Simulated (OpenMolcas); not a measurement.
**H2 (hydrogen) at HF/ANO-L-VDZ**

Aim: the vertical electron affinity of H2 (hydrogen) at HF/ANO-L-VDZ, from 2 runs. 

The calculation is run with OpenMolcas 26.06.

**Experimental background.**

H₂ is two protons held by a single σ bond made of one electron pair, and its light nuclei make zero-point motion and isotopic mass matter in almost every measured energy. Coulomb explosion imaging of a supersonic jet gives an equilibrium distance of 1.34 a.u., from a Morse fit to the measured potential [9]. This is unusually short against the accepted value of about 1.4 a.u. and is a poor test of a calculated bond length.

The strength of the bond has been measured very precisely in D₂. Laser spectroscopy of a supersonic beam gives an adiabatic ionization energy of 124745.39374 ± 0.00003 cm⁻¹ between rovibrational ground levels, and a thermochemical cycle then gives D₀ = 36748.36228 ± 0.00003 cm⁻¹ for the centroid of the N = 0 level [5]. The static well depth of D₂ is greater than D₀ by the zero-point energy, roughly 0.19 eV. The static adiabatic ionization energy lies above the measured one by roughly 0.09 eV, because the ion is more weakly bound and has less zero-point energy.

Rotation of H₂ appears in the Raman spectrum of para-enriched gas at about 3 bar and room temperature, with lines at 355 (J = 0→2), 586 (1→3), 812 (2→4) and 1032 cm⁻¹ (3→5) [6]. High in the ground-state well, the v = 11 levels of H₂ with J = 1, 3, 4 and 5 lie at 32937.7554 ± 0.0016, 33186.4791 ± 0.0016, 33380.1025 ± 0.0033 and 33615.5371 ± 0.0018 cm⁻¹ above v = 0, J = 0; they were extracted from two-photon EF–X transitions using known EF level energies [7]. They test the anharmonic part of the potential, not a harmonic frequency.

Electronic excitation weakens the bond. In VUV absorption of D₂, the B state has its v = 0 and v = 1 levels (J = 0) at 90633.47 and 91575.79 cm⁻¹ above the ground level, each ± 0.03 cm⁻¹ [4], a much smaller vibrational spacing than in the ground state. The C ¹Πᵤ⁻ level with v = 0, J = 1 lies at 99424.672 ± 0.006 cm⁻¹, an earlier laser value quoted in [4]. The Q(1) line of the D–X (0,0) band of D₂ is at 113162.66 ± 0.06 cm⁻¹ [8].

Electron energy loss shows broader envelopes. Fits averaged over beam energies of 14–25 keV put the main excitation peak at 12.67 ± 0.02 eV in H₂ and 12.80 ± 0.04 eV in D₂, for gas at about 30 K [2]. A fit with three excitation peaks at 18.6 keV, on gas with 96 % D₂, gives 11.793 ± 0.020, 12.730 ± 0.005 and 14.875 ± 0.011 eV [3]. The two D₂ values near 12.8 eV are not the same quantity: the first is the only excitation peak in its fit, the second is one of three.

The closed shell interacts only weakly with rare gases. At room temperature, the second virial coefficient of the deuteron shielding of dilute D₂, after subtraction of an estimated bulk susceptibility term, is −0.55 ± 0.20 in He, 0.27 ± 0.09 in Ne and −3.78 ± 0.62 ppm mL/mol in Ar [1]. The Ne value is a small difference of two large terms and is opposite in sign to the calculated −0.38 ppm mL/mol, so its sign is not secure.

Sources

[1] "Weak intermolecular interactions in gas-phase NMR" (2011, arXiv:1107.5261)
[2] "Electron scattering on hydrogen and deuterium molecules at 14-25 keV by the "Troitsk nu-mass" experiment" (2016, arXiv:1603.04243)
[3] "Precision measurement of the electron energy-loss function in tritium and deuterium gas for the KATRIN experiment" (2021, arXiv:2105.06930)
[4] "VUV Fourier-transform absorption study of the Lyman and Werner bands in D2" (2012, arXiv:1204.3024)
[5] "Improved Ionization and Dissociation Energies of the Deuterium Molecule" (2022, arXiv:2202.00532)
[6] "Reconversion of Parahydrogen Gas in Surfactant-Coated Glass NMR Tubes" (2023, doi:10.3390/molecules28052329)
[7] "Precision measurements and test of molecular theory in highly excited vibrational states of H2 (v = 11)" (2016, doi:10.1007/s00340-016-6570-1)
[8] "VUV Spectroscopic Study of the D^1\Pi State of Molecular Deuterium" (2013, arXiv:1301.0415)
[9] "Determination of the He-He, Ne-Ne, Ar-Ar, and H$_{2}$ interaction potential by wave function imaging" (2018, arXiv:1802.02787)

The runs below aren't set against these values.

## Step 1: The system as given

H2: 2 atoms, total charge 0, spin state singlet. SMILES: `[H][H]`. Geometry: relaxed at PBE0-D4/def2-TZVP.

Bond lengths: H1–H2 0.746 Å.

## Step 2: A single-point energy at HF/ANO-L-VDZ

The input, job.inp:

```
* H2 Hartree-Fock

&gateway
 coord
 2
 bohr
 H      0.60338955    -0.18746083     0.31274967
 H     -0.60338955     0.18746083    -0.31274967
 basis
 ANO-L-VDZ
 group
 NoSym

&seward

&scf
 prorbitals
 1 1
```

On the command line:

```console
export MOLCAS_MEM=1860
pymolcas job.inp > job.log
```

The log of the run:

```text
--- Start Module: gateway ---
[...]
--- Stop Module: gateway /rc=_RC_ALL_IS_WELL_ ---
--- Start Module: seward ---
[...]
      Basis functions            4
--- Stop Module: seward /rc=_RC_ALL_IS_WELL_ ---
--- Start Module: scf ---
[...]
       Convergence after   5 Iterations
[...]
::    Total SCF energy                                 -1.1275023967
[...]
      Total spin, S                                     0.0000000000
[...]
      Total electronic charge=    2.000000
      Total            charge=    0.000000
[...]
      Dipole Moment (debye):
      Origin of the operator (angstrom)=    0.0000    0.0000   -0.0000
                   X= -6.5610E-17               Y=  2.2581E-17               Z= -8.5611E-17           Total=  1.1020E-16
      Quadrupole Moment (debye*angstrom):
[...]
--- Stop Module: scf /rc=_RC_ALL_IS_WELL_ ---
[...]
```

It took 1.3 s on 1 thread of Arm Neoverse V2, shared host; peak memory 0.37 GiB.

## Step 3: The doublet anion, same level

The input, job.input:

```
* H2 Hartree-Fock

&GATEWAY
  COORD
  2
  bohr
  H      0.60338955    -0.18746083     0.31274967
  H     -0.60338955     0.18746083    -0.31274967
  BASIS = ANO-L-VDZ
  GROUP = NoSym

&SEWARD

&SCF
  UHF
  CHARGE = -1
  SPIN = 2
  PRORBITALS = 1 1
```

On the command line:

```console
export MOLCAS_MEM=1860
pymolcas job.input > job.log
```

The log of the run:

```text
--- Start Module: gateway ---
[...]
--- Stop Module: gateway /rc=_RC_ALL_IS_WELL_ ---
--- Start Module: seward ---
[...]
      Basis functions            4
--- Stop Module: seward /rc=_RC_ALL_IS_WELL_ ---
--- Start Module: scf ---
[...]
       Convergence after  13 Iterations
[...]
::    Total SCF energy                                 -0.9545564357
[...]
      Total spin, S                                     0.5011118498
[...]
      Total electronic charge=    3.000000
      Total            charge=   -1.000000
[...]
      Dipole Moment (debye):
      Origin of the operator (angstrom)=    0.0000    0.0000   -0.0000
                   X=  3.8682E-14               Y= -1.2464E-14               Z=  2.0810E-14           Total=  4.5659E-14
      Center of Charge (angstrom)
[...]
--- Stop Module: scf /rc=_RC_ALL_IS_WELL_ ---
[...]
```

It took 1.6 s on 1 thread of Arm Neoverse V2, shared host; peak memory 0.37 GiB.

## Step 4: Results

At HF/ANO-L-VDZ:

| quantity | value |
| --- | --- |
| singlet H2: total energy | -1.12750 Eh |
| singlet H2: dipole moment | 0.00 D |
| singlet H2: HOMO energy | -16.22 eV |
| singlet H2: LUMO energy | 4.87 eV |
| singlet H2: HOMO–LUMO gap | 21.09 eV |
| doublet anion: total energy | -0.95456 Eh |
| doublet anion: HOMO energy (highest over α and β) | 4.51 eV |
| doublet anion: LUMO energy (lowest over α and β) | 11.95 eV |
| doublet anion: ⟨S²⟩ | 0.752 |
| vertical electron affinity (to the doublet anion) | -4.706 eV |

What this shows: The anion lies 4.71 eV (454 kJ/mol) above the neutral: the electron isn't bound at this level, and such a value depends on the basis. Without diffuse functions anions come out too high. Hartree–Fock misses the correlation that binds many anions. The HOMO (doublet anion) lies at positive energy, 4.51 eV: the electron is unbound at this level or held by a compact basis; values depend on the basis.
